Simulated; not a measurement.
# H on Sb (Antimony) (001), part 3 of 4

This session takes Sb (Antimony) and sets out to prepare the clean (001) slab, then compare the adsorption sites of H.

DFT PBE+D3(BJ), scalar-relativistic, plane waves, PAW. Earlier steps stand in the parts before.

**5. H at the hollow (nearest Sb) site**

Contents of input.yaml:

```yaml
crystal:
  lattice:
    - [4.3232166608, 0.0, 0.0]
    - [-2.1616083304, 3.7440154544, 0.0]
    - [0.0, 0.0, 24.2137026503]
  atoms:
    - { symbol: Sb, position: [0.3333333333, 0.6666666667, 0.3510409012] }
    - { symbol: Sb, position: [0.6666666667, 0.3333333333, 0.4143946204] }
    - { symbol: Sb, position: [0.0, 0.0, 0.5079464745] }
    - { symbol: Sb, position: [0.3333333333, 0.6666666667, 0.5711554496] }
    - { symbol: H, position: [0.6666666667, 0.3333333333, 0.5306824986] }
basis:
  ecutwfc: 420
kpoints:
  mp_grid: { grid: [9, 9, 1] }
hamiltonian:
  xc: pbe
  dispersion: d3bj
scf:
  occupations: { method: gaussian, width: 0.1 }
output:
  forces: true
  eigenvalues: true
relax:
  adjacent_minimum: "off"
  f_tol: 0.03
  max_steps: 70
  constraints: [{ sites: [0, 1] }]
efield:
  axis: 3
  dipole_correction: true
```

Command:

```console
$ dft run input.yaml --threads 1 --pin off --max-ram 2560MiB --backend cpu --events-out ev --progress --plain --runs-dir out
```

Standard output:

```text
Warning: RAYON_NUM_THREADS=1 ignored (pool sized by the plan → 1); use --threads N
Engine: dft, x86_64-unknown-linux-gnu
Pseudopotentials: kind: paw
Pseudopotential: Sb, paw, valence charge 15, recommended cutoff 420 eV (normal), Sb.paw
Pseudopotential: H, paw, valence charge 1, recommended cutoff 420 eV (normal), H.paw
Functional definition: PBE
  parameter kappa = 0.804
  parameter beta = 0.06672455060314922
  exchange = pbe_x(kappa = kappa, mu = beta*pi^2/3)
  correlation = pbe_c(beta = beta)
Crystal: 5 atoms, lattice volume = 391.928 Å³
Basis set: ecut = 420 eV, 7683 PW (Γ), exchange–correlation on 60×60×324 points (8 copies of the dense FFT grid, shifted against one another)
Bands: 37, of which v1, the nominal top of the filled ones, is band 31 counted from 1 (30 counted from 0)
Symmetry: 6 space group operations
Space group: P3m1 (ITA 156), of the structure as read, at distance tolerance 7.3e-5 Å
k-points: 12 of 81 (time reversal used)
Non-local potential: Sb, projectors of the file, l = 0: 2, l = 1: 2, l = 2: 2, l = 3: 2
Non-local potential: H, projectors of the file, l = 0: 2, l = 1: 1
PAW form: soft (Blöchl's): semilocal exchange-correlation on the pseudo side does not see the compensation charge
PAW one-centre angular grid: Sb, 590 points (default); XC on 64 Gauss nodes
PAW one-centre angular grid: H, 110 points (default); XC on 64 Gauss nodes
Initial density: superposition of atomic densities (neutral atoms: chi_scale 0, normalization atom), corrected by the library's trained network
Initial wavefunctions: pseudopotential atomic-orbital guess
Functional: x = pbe(κ = 0.804, μ = 0.2195149727645171), c = pbe(β = 0.06672455060314922)
SCF iter   1: F=—  HF=-25953.338741 eV  |F-HF|=—  |Δ(HF+E_count)|=         —  Δρ=1.44e-3  dr2=4.10e-2  ethr=1.77e-3  p=0.011 e·Å  D=5.15e-3 V/Å  ΔV_dip=-0.12 eV  dr2_dipole=3.27e-3  V_vac-E_F(+/−)=4.12/4.25 eV  ⟨swp⟩=9.8  Hψ=2126  notcnv=0
efield: sawtooth ramp at fractional position 0.9111 (placed from the atoms, in the widest stretch of the axis that holds none; the zero of the levels goes with the place), width 0.1000; the density the first Hamiltonian is built on has a dipole p = 0.011 e·Å; the dipole correction subtracts the counter field D = 5.15e-3 V/Å, which shifts the + side's vacuum level by -0.12 eV against the − side's; the planar-averaged density in the ramp window peaks in size at 2.4e-6 e/Å³
preconditioner: auto → LDOS  [metal: Δε(μ)=0.049 eV  Ē_g=7.420 eV  σ=0.100 eV  W_gap=0.27  n_scr=68 (ndim 8)  ℏωp=8.6 eV  f_vac=0.629  D(μ)=1.99/eV (n_scr^D=6)  β→1.0]
SCF iter   2: F=—  HF=-25953.340510 eV  |F-HF|=—  |Δ(HF+E_count)|=   1.77e-3  Δρ=1.22e-3  dr2=3.25e-2  ethr=6.72e-5  p=0.015 e·Å  D=6.83e-3 V/Å  ΔV_dip=-0.17 eV  dr2_dipole=6.49e-4  V_vac-E_F(+/−)=4.22/4.38 eV  ⟨swp⟩=2.8  Hψ=1034  notcnv=0  defer=21
SCF iter   3: F=—  HF=-25953.335953 eV  |F-HF|=—  |Δ(HF+E_count)|=   4.56e-3  Δρ=3.80e-4  dr2=1.21e-3  ethr=5.32e-5  p=0.013 e·Å  D=6.01e-3 V/Å  ΔV_dip=-0.15 eV  dr2_dipole=7.29e-5  V_vac-E_F(+/−)=4.17/4.31 eV  ⟨swp⟩=2.4  Hψ=571  notcnv=0  defer=21
SCF iter   4: F=—  HF=-25953.335976 eV  |F-HF|=—  |Δ(HF+E_count)|=   2.38e-5  Δρ=2.02e-4  dr2=2.89e-4  ethr=1.98e-6  p=0.012 e·Å  D=5.77e-3 V/Å  ΔV_dip=-0.14 eV  dr2_dipole=5.17e-8  V_vac-E_F(+/−)=4.17/4.31 eV  ⟨swp⟩=2.7  Hψ=777  notcnv=0  defer=19
SCF iter   5: F=—  HF=-25953.335964 eV  |F-HF|=—  |Δ(HF+E_count)|=   1.20e-5  Δρ=1.10e-4  dr2=9.71e-5  ethr=4.74e-7  p=0.013 e·Å  D=6.07e-3 V/Å  ΔV_dip=-0.15 eV  dr2_dipole=1.53e-5  V_vac-E_F(+/−)=4.16/4.31 eV  ⟨swp⟩=2.2  Hψ=547  notcnv=0  defer=19
SCF iter   6: F=-25953.335951 eV  HF=-25953.335957 eV  |F-HF|=5.94e-6  |Δ(HF+E_count)|=   7.04e-6  Δρ=4.77e-5  dr2=1.24e-5  ethr=3.69e-8  p=0.013 e·Å  D=5.93e-3 V/Å  ΔV_dip=-0.14 eV  dr2_dipole=2.52e-7  V_vac-E_F(+/−)=4.16/4.30 eV  ⟨swp⟩=10.4  Hψ=2075  notcnv=0
SCF 1 converged in 6 iterations: F = -25953.335951 eV  dr2 = 1.24e-5
relax step   1: F+E_penalty+E_count = -25953.33595148 eV  Δ(F+E_penalty+E_count) = +0.000e0 eV  max|allowed force component| = 5.050e-1 eV/Å  Δτ_max = 0.0000 Å  (6 SCF iters, dr2 threshold 2.25e-5 eV, accepted)
Initial density: handed on by an earlier stage of this run
Initial wavefunctions: those handed on with the density
iter 1 solved again at ethr=6.85e-5 eV; its pass at ethr=3.10e-3 eV (dr2=4.18e-2 eV) is discarded
SCF iter   1: F=—  HF=-25953.305032 eV  |F-HF|=—  |Δ(HF+E_count)|=         —  Δρ=2.98e-3  dr2=4.03e-2  ethr=6.85e-5  p=0.013 e·Å  D=5.93e-3 V/Å  ΔV_dip=-0.14 eV  dr2_dipole=4.42e-4  V_vac-E_F(+/−)=4.29/4.43 eV  ⟨swp⟩=1.4  Hψ=1780  notcnv=0  defer=16
efield: sawtooth ramp at fractional position 0.9111 (handed on by an earlier solve), width 0.1000; the density the first Hamiltonian is built on has a dipole p = 0.013 e·Å; the dipole correction subtracts the counter field D = 5.93e-3 V/Å, which shifts the + side's vacuum level by -0.14 eV against the − side's; the planar-averaged density in the ramp window peaks in size at 5.2e-7 e/Å³
preconditioner: auto → LDOS  [metal: Δε(μ)=0.047 eV  Ē_g=7.633 eV  σ=0.100 eV  W_gap=0.26  n_scr=68 (ndim 8)  ℏωp=8.6 eV  f_vac=0.636  D(μ)=2.40/eV (n_scr^D=8)  β→1.0]
SCF iter   2: F=—  HF=-25953.299366 eV  |F-HF|=—  |Δ(HF+E_count)|=   5.67e-3  Δρ=1.45e-3  dr2=1.87e-2  ethr=6.60e-5  p=-0.001 e·Å  D=-3.80e-4 V/Å  ΔV_dip=0.01 eV  dr2_dipole=1.59e-3  V_vac-E_F(+/−)=4.46/4.45 eV  ⟨swp⟩=2.1  Hψ=725  notcnv=0  defer=16
SCF iter   3: F=—  HF=-25953.296682 eV  |F-HF|=—  |Δ(HF+E_count)|=   2.68e-3  Δρ=5.86e-4  dr2=1.93e-3  ethr=3.07e-5  p=0.005 e·Å  D=2.24e-3 V/Å  ΔV_dip=-0.05 eV  dr2_dipole=6.24e-5  V_vac-E_F(+/−)=4.40/4.45 eV  ⟨swp⟩=2.0  Hψ=803  notcnv=0  defer=16
SCF iter   4: F=—  HF=-25953.296494 eV  |F-HF|=—  |Δ(HF+E_count)|=   1.88e-4  Δρ=2.18e-4  dr2=2.26e-4  ethr=3.16e-6  p=0.004 e·Å  D=1.86e-3 V/Å  ΔV_dip=-0.04 eV  dr2_dipole=7.19e-6  V_vac-E_F(+/−)=4.41/4.45 eV  ⟨swp⟩=2.0  Hψ=725  notcnv=0  defer=20
SCF iter   5: F=—  HF=-25953.296486 eV  |F-HF|=—  |Δ(HF+E_count)|=   8.12e-6  Δρ=1.09e-4  dr2=7.75e-5  ethr=3.70e-7  p=0.004 e·Å  D=1.77e-3 V/Å  ΔV_dip=-0.04 eV  dr2_dipole=6.39e-6  V_vac-E_F(+/−)=4.41/4.45 eV  ⟨swp⟩=2.0  Hψ=742  notcnv=0  defer=20
SCF iter   6: F=-25953.296464 eV  HF=-25953.296477 eV  |F-HF|=1.23e-5  |Δ(HF+E_count)|=   9.30e-6  Δρ=4.85e-5  dr2=1.42e-5  ethr=2.61e-8  p=0.004 e·Å  D=1.72e-3 V/Å  ΔV_dip=-0.04 eV  dr2_dipole=1.48e-6  V_vac-E_F(+/−)=4.41/4.45 eV  ⟨swp⟩=11.6  Hψ=2306  notcnv=0
SCF 2 converged in 6 iterations: F = -25953.296464 eV  dr2 = 1.42e-5
relax step   2: F+E_penalty+E_count = -25953.29646427 eV  Δ(F+E_penalty+E_count) = +3.949e-2 eV  max|allowed force component| = 1.152e0 eV/Å  Δτ_max = 0.1936 Å  (6 SCF iters, dr2 threshold 1.59e-5 eV, rejected (line search))
SCF iter   1: F=—  HF=-25953.380253 eV  |F-HF|=—  |Δ(HF+E_count)|=         —  Δρ=2.04e-3  dr2=2.03e-2  ethr=2.69e-4  p=0.004 e·Å  D=1.72e-3 V/Å  ΔV_dip=-0.04 eV  dr2_dipole=1.18e-4  V_vac-E_F(+/−)=4.35/4.39 eV  ⟨swp⟩=5.1  Hψ=1282  notcnv=0  defer=16
efield: sawtooth ramp at fractional position 0.9111 (handed on by an earlier solve), width 0.1000; the density the first Hamiltonian is built on has a dipole p = 0.004 e·Å; the dipole correction subtracts the counter field D = 1.72e-3 V/Å, which shifts the + side's vacuum level by -0.04 eV against the − side's; the planar-averaged density in the ramp window peaks in size at 3.5e-7 e/Å³
preconditioner: auto → LDOS  [metal: Δε(μ)=0.036 eV  Ē_g=7.487 eV  σ=0.100 eV  W_gap=0.20  n_scr=68 (ndim 8)  ℏωp=8.6 eV  f_vac=0.630  D(μ)=2.24/eV (n_scr^D=6)  β→1.0]
SCF iter   2: F=—  HF=-25953.379454 eV  |F-HF|=—  |Δ(HF+E_count)|=   7.99e-4  Δρ=1.24e-3  dr2=2.15e-2  ethr=3.33e-5  p=0.015 e·Å  D=6.95e-3 V/Å  ΔV_dip=-0.17 eV  dr2_dipole=4.44e-3  V_vac-E_F(+/−)=4.21/4.38 eV  ⟨swp⟩=2.1  Hψ=961  notcnv=0  defer=19
SCF iter   3: F=—  HF=-25953.376486 eV  |F-HF|=—  |Δ(HF+E_count)|=   2.97e-3  Δρ=3.16e-4  dr2=9.64e-4  ethr=3.33e-5  p=0.009 e·Å  D=4.23e-3 V/Å  ΔV_dip=-0.10 eV  dr2_dipole=6.41e-7  V_vac-E_F(+/−)=4.26/4.37 eV  ⟨swp⟩=2.0  Hψ=668  notcnv=0  defer=19
SCF iter   4: F=—  HF=-25953.376428 eV  |F-HF|=—  |Δ(HF+E_count)|=   5.81e-5  Δρ=1.08e-4  dr2=1.31e-4  ethr=1.58e-6  p=0.011 e·Å  D=4.89e-3 V/Å  ΔV_dip=-0.12 eV  dr2_dipole=1.37e-5  V_vac-E_F(+/−)=4.24/4.36 eV  ⟨swp⟩=2.1  Hψ=670  notcnv=0  defer=19
SCF iter   5: F=—  HF=-25953.376415 eV  |F-HF|=—  |Δ(HF+E_count)|=   1.24e-5  Δρ=5.86e-5  dr2=1.52e-5  ethr=2.15e-7  p=0.011 e·Å  D=4.90e-3 V/Å  ΔV_dip=-0.12 eV  dr2_dipole=2.40e-7  V_vac-E_F(+/−)=4.24/4.36 eV  ⟨swp⟩=2.0  Hψ=789  notcnv=0  defer=19
SCF iter   6: F=—  HF=-25953.376521 eV  |F-HF|=—  |Δ(HF+E_count)|=   1.06e-4  Δρ=2.58e-5  dr2=3.55e-6  ethr=2.49e-8  p=0.011 e·Å  D=4.90e-3 V/Å  ΔV_dip=-0.12 eV  dr2_dipole=8.17e-8  V_vac-E_F(+/−)=4.24/4.36 eV  ⟨swp⟩=2.0  Hψ=784  notcnv=0  defer=19
SCF iter   7: F=—  HF=-25953.376521 eV  |F-HF|=—  |Δ(HF+E_count)|=   2.35e-7  Δρ=1.13e-5  dr2=7.49e-7  ethr=5.82e-9  p=0.011 e·Å  D=4.90e-3 V/Å  ΔV_dip=-0.12 eV  dr2_dipole=4.79e-8  V_vac-E_F(+/−)=4.24/4.36 eV  ⟨swp⟩=2.1  Hψ=528  notcnv=0  defer=19
SCF iter   8: F=-25953.376521 eV  HF=-25953.376521 eV  |F-HF|=2.75e-8  |Δ(HF+E_count)|=   6.18e-8  Δρ=2.98e-6  dr2=8.74e-8  ethr=1.64e-10  p=0.011 e·Å  D=4.91e-3 V/Å  ΔV_dip=-0.12 eV  dr2_dipole=1.66e-8  V_vac-E_F(+/−)=4.24/4.36 eV  ⟨swp⟩=11.5  Hψ=2353  notcnv=0
SCF 3 converged in 8 iterations: F = -25953.376521 eV  dr2 = 8.74e-8
relax step   3: F+E_penalty+E_count = -25953.37652130 eV  Δ(F+E_penalty+E_count) = -4.057e-2 eV  max|allowed force component| = 2.408e-1 eV/Å  Δτ_max = 0.0949 Å  (8 SCF iters, accepted)
[... 9 lines left out ...]
relax step   4: F+E_penalty+E_count = -25953.40238747 eV  Δ(F+E_penalty+E_count) = -2.587e-2 eV  max|allowed force component| = 2.322e-1 eV/Å  Δτ_max = 0.0978 Å  (6 SCF iters, dr2 threshold 3.62e-6 eV, accepted)
[... 9 lines left out ...]
relax step   5: F+E_penalty+E_count = -25953.43965938 eV  Δ(F+E_penalty+E_count) = -3.727e-2 eV  max|allowed force component| = 2.025e-1 eV/Å  Δτ_max = 0.1464 Å  (6 SCF iters, dr2 threshold 1.23e-5 eV, accepted)
[... 9 lines left out ...]
relax step   6: F+E_penalty+E_count = -25953.48087601 eV  Δ(F+E_penalty+E_count) = -4.122e-2 eV  max|allowed force component| = 1.398e-1 eV/Å  Δτ_max = 0.1948 Å  (6 SCF iters, dr2 threshold 3.12e-5 eV, accepted)
[... 10 lines left out ...]
relax step   7: F+E_penalty+E_count = -25953.49994939 eV  Δ(F+E_penalty+E_count) = -1.907e-2 eV  max|allowed force component| = 1.699e-1 eV/Å  Δτ_max = 0.2000 Å  (7 SCF iters, dr2 threshold 9.30e-6 eV, accepted)
[... 9 lines left out ...]
relax step   8: F+E_penalty+E_count = -25953.51448928 eV  Δ(F+E_penalty+E_count) = -1.454e-2 eV  max|allowed force component| = 2.745e-2 eV/Å  Δτ_max = 0.1943 Å  (6 SCF iters, dr2 threshold 1.37e-5 eV, accepted)
iter 1 solved again at ethr=1.61e-8 eV; its pass at ethr=3.10e-3 eV (dr2=9.83e-6 eV) is discarded
SCF iter   1: F=—  HF=-25953.514508 eV  |F-HF|=—  |Δ(HF+E_count)|=         —  Δρ=4.14e-5  dr2=9.84e-6  ethr=1.61e-8  p=-0.010 e·Å  D=-4.57e-3 V/Å  ΔV_dip=0.11 eV  dr2_dipole=3.78e-7  V_vac-E_F(+/−)=4.66/4.55 eV  ⟨swp⟩=1.0  Hψ=1176  notcnv=0
efield: sawtooth ramp at fractional position 0.9111 (handed on by an earlier solve), width 0.1000; the density the first Hamiltonian is built on has a dipole p = -0.010 e·Å; the dipole correction subtracts the counter field D = -4.57e-3 V/Å, which shifts the + side's vacuum level by +0.11 eV against the − side's; the planar-averaged density in the ramp window peaks in size at 8.8e-7 e/Å³
preconditioner: auto → LDOS  [metal: Δε(μ)=0.022 eV  Ē_g=7.514 eV  σ=0.100 eV  W_gap=0.12  n_scr=68 (ndim 8)  ℏωp=8.6 eV  f_vac=0.630  D(μ)=2.93/eV (n_scr^D=8)  β→1.0]
SCF iter   2: F=—  HF=-25953.514495 eV  |F-HF|=—  |Δ(HF+E_count)|=   1.29e-5  Δρ=3.40e-5  dr2=7.80e-6  ethr=1.61e-8  p=-0.010 e·Å  D=-4.57e-3 V/Å  ΔV_dip=0.11 eV  dr2_dipole=2.07e-7  V_vac-E_F(+/−)=4.66/4.55 eV  ⟨swp⟩=2.0  Hψ=790  notcnv=0
SCF iter   3: F=—  HF=-25953.514494 eV  |F-HF|=—  |Δ(HF+E_count)|=   1.23e-6  Δρ=1.74e-5  dr2=2.23e-6  ethr=1.28e-8  p=-0.010 e·Å  D=-4.57e-3 V/Å  ΔV_dip=0.11 eV  dr2_dipole=1.96e-7  V_vac-E_F(+/−)=4.66/4.55 eV  ⟨swp⟩=2.0  Hψ=787  notcnv=0
SCF iter   4: F=—  HF=-25953.514495 eV  |F-HF|=—  |Δ(HF+E_count)|=   4.35e-7  Δρ=4.65e-6  dr2=1.81e-7  ethr=3.66e-9  p=-0.010 e·Å  D=-4.57e-3 V/Å  ΔV_dip=0.11 eV  dr2_dipole=1.67e-8  V_vac-E_F(+/−)=4.66/4.55 eV  ⟨swp⟩=2.0  Hψ=492  notcnv=0
SCF iter   5: F=-25953.514495 eV  HF=-25953.514495 eV  |F-HF|=1.43e-8  |Δ(HF+E_count)|=   4.62e-8  Δρ=1.30e-6  dr2=1.14e-8  ethr=1.64e-10  p=-0.010 e·Å  D=-4.57e-3 V/Å  ΔV_dip=0.11 eV  dr2_dipole=1.04e-10  V_vac-E_F(+/−)=4.66/4.55 eV  ⟨swp⟩=7.6  Hψ=1627  notcnv=0
SCF 9 converged in 5 iterations: F = -25953.514495 eV  dr2 = 1.14e-8
relax step   9: F+E_penalty+E_count = -25953.51449473 eV  Δ(F+E_penalty+E_count) = -5.448e-6 eV  max|allowed force component| = 2.725e-2 eV/Å  Δτ_max = 0.0000 Å  (5 SCF iters, accepted)
SCF converged after 5 iterations
Free energy (F): -25953.514495 eV
Harris-Foulkes:  -25953.514495 eV  (|F-HF|=1.43e-8)
Internal energy: -25953.499842 eV  (E = F + TS)
E sigma→0 (E₀):  -25953.507169 eV
Entropy (-TS):   -0.014652 eV (-2.930 meV/atom)
Fermi energy:    -0.167055 eV
Dipole field:    D = -0.004581 V/Å  (p = -0.009922 e·Å, saw-weighted, corrected)
Work function:   Φ+ = 4.6641 eV   Φ− = 4.5532 eV
Levels:          The Fermi level and band energies are counted from a zero that moves with the ramp; work functions are not
--- Per-component energies (eV) ---
  E_band       = -1267.130311
  E_kinetic    = 836.581685
  E_local      = -48263.289662  (includes V_loc(G=0)·N_el)
  E_nonlocal   = 1449.317962
  E_hartree    = 23540.093031
  E_xc         = -560.134716
  E_vxc        = -392.992112  (∫ρ·V_xc dr)
  E_paw        = -18301.055457  (= ΣΔE_a)
  E_vpaw       = -1976.924799  (= ΣTr[D̂ρ^β])
  E_aug_tail   = -0.000968  (compensation charges beyond the density's cutoff)
  E_efield     = 0.000023  (sawtooth field / dipole correction)
  E_vefield    = -0.003523  (∫n·V_field dr)
  E_ewald      = 15346.436877
  E_disp       = -1.448619  (pairwise vdW)
  E_smearing   = -0.014652  (= −TS)
  E_closure    = 0.000000  (closes the sum)
  Σ components = -25953.514495   (vs F -25953.514495, Δ=0.00e0)
--- Forces (eV/Å), atoms counted from 1 ---
  atom   1  Sb    -0.00000000     0.00000000    -0.11505615
  atom   2  Sb     0.00000000    -0.00000000     0.10662186
  atom   3  Sb     0.00000000    -0.00000000    -0.02082956
  atom   4  Sb     0.00000000    -0.00000000     0.02725364
  atom   5  H      0.00000000    -0.00000000     0.00201934
  max |Σ_I F_I| component: 9.13e-6 eV/Å
--- Band table (eV; the first three rows and the last of 12) ---
  k-point 0: bands = ["-29.2879", "-29.2879", "-29.2482", "-29.2482", "-29.2361", "-29.1044", "-29.1044", "-29.0496", "-29.0496", "-28.9974", "-28.9876", "-28.9876", "-28.9619", "-28.9619", "-28.9315", "-28.9293", "-28.9293", "-28.9272", "-28.8960", "-28.8960", "-12.1329", "-11.2002", "-7.9090", "-5.7284", "-1.3851", "-1.3851", "-1.2079", "-0.9575", "-0.9575", "-0.6200", "-0.2089", "0.3075", "0.9706", "0.9706", "2.3263", "2.3263", "2.3603"]
  k-point 1: bands = ["-29.2875", "-29.2845", "-29.2479", "-29.2470", "-29.2356", "-29.1042", "-29.1001", "-29.0484", "-29.0464", "-28.9970", "-28.9889", "-28.9879", "-28.9641", "-28.9616", "-28.9338", "-28.9299", "-28.9298", "-28.9292", "-28.9008", "-28.8964", "-12.0109", "-11.0859", "-7.8721", "-5.9180", "-2.3906", "-1.9397", "-1.7517", "-1.1801", "-1.0397", "-0.8713", "0.3653", "0.7697", "1.2079", "1.3534", "2.5340", "2.5823", "2.8644"]
  k-point 2: bands = ["-29.2864", "-29.2755", "-29.2473", "-29.2438", "-29.2340", "-29.1034", "-29.0880", "-29.0449", "-29.0377", "-28.9958", "-28.9922", "-28.9885", "-28.9704", "-28.9612", "-28.9407", "-28.9366", "-28.9311", "-28.9298", "-28.9126", "-28.8973", "-11.6492", "-10.7536", "-7.8422", "-6.5235", "-3.7181", "-2.6450", "-2.3164", "-1.8350", "-1.3796", "-0.9926", "-0.1886", "1.4680", "1.5707", "2.1120", "2.9192", "3.1308", "3.7669"]
  k-point 11: bands = ["-29.2818", "-29.2526", "-29.2413", "-29.2400", "-29.2323", "-29.1052", "-29.0353", "-29.0189", "-29.0168", "-29.0058", "-28.9989", "-28.9961", "-28.9882", "-28.9857", "-28.9537", "-28.9486", "-28.9385", "-28.9344", "-28.9301", "-28.9054", "-9.4150", "-9.2129", "-9.1125", "-8.9222", "-5.3692", "-4.3926", "-3.1677", "-2.8741", "-2.1466", "-1.5140", "0.4817", "1.5320", "1.9991", "2.9409", "3.9124", "4.4818", "4.5229"]
--- Relaxed structure (9 steps of the walk, 8 accepted, 0 SCFs on fresh bases) ---
  F+E_penalty+E_count = -25953.51449473 eV   max|allowed force component| = 2.725e-2 eV/Å
  atoms:
    - { symbol: Sb, position: [0.3333333333333333, 0.6666666666666666, 0.3510409012] }
    - { symbol: Sb, position: [0.6666666666666666, 0.3333333333333333, 0.4143946204] }
    - { symbol: Sb, position: [-4.134164397860757e-18, -2.1262293540721368e-33, 0.5021887094299903] }
    - { symbol: Sb, position: [0.3333333333333333, 0.6666666666666666, 0.5674296857255118] }
    - { symbol: H, position: [0.6666666666666666, 0.3333333333333333, 0.5690141629317925] }
```

Wall time 76 s (1 thread of Intel Xeon 6975P-C (Granite Rapids), shared host); peak memory 0.55 GiB.

Relaxation path:

| step | E - E(step 1) (eV/cell) | largest force component (eV/Å) |
| --- | --- | --- |
| 1 | 0.0000 | 0.5050 |
| 2 | 0.0395 | 1.1519 |
| 3 | -0.0406 | 0.2408 |
| 4 | -0.0664 | 0.2322 |
| 5 | -0.1037 | 0.2025 |
| 6 | -0.1449 | 0.1398 |
| 7 | -0.1640 | 0.1699 |
| 8 | -0.1785 | 0.0275 |
| 9 | -0.1785 | 0.0273 |

Step 1 is the start. Step 2 was tried and not accepted.

From the log: work function 4.66 eV (top face), 4.55 eV (bottom face); dipole along +c -0.010 e·Å per cell.

[end of part 3 of 4]
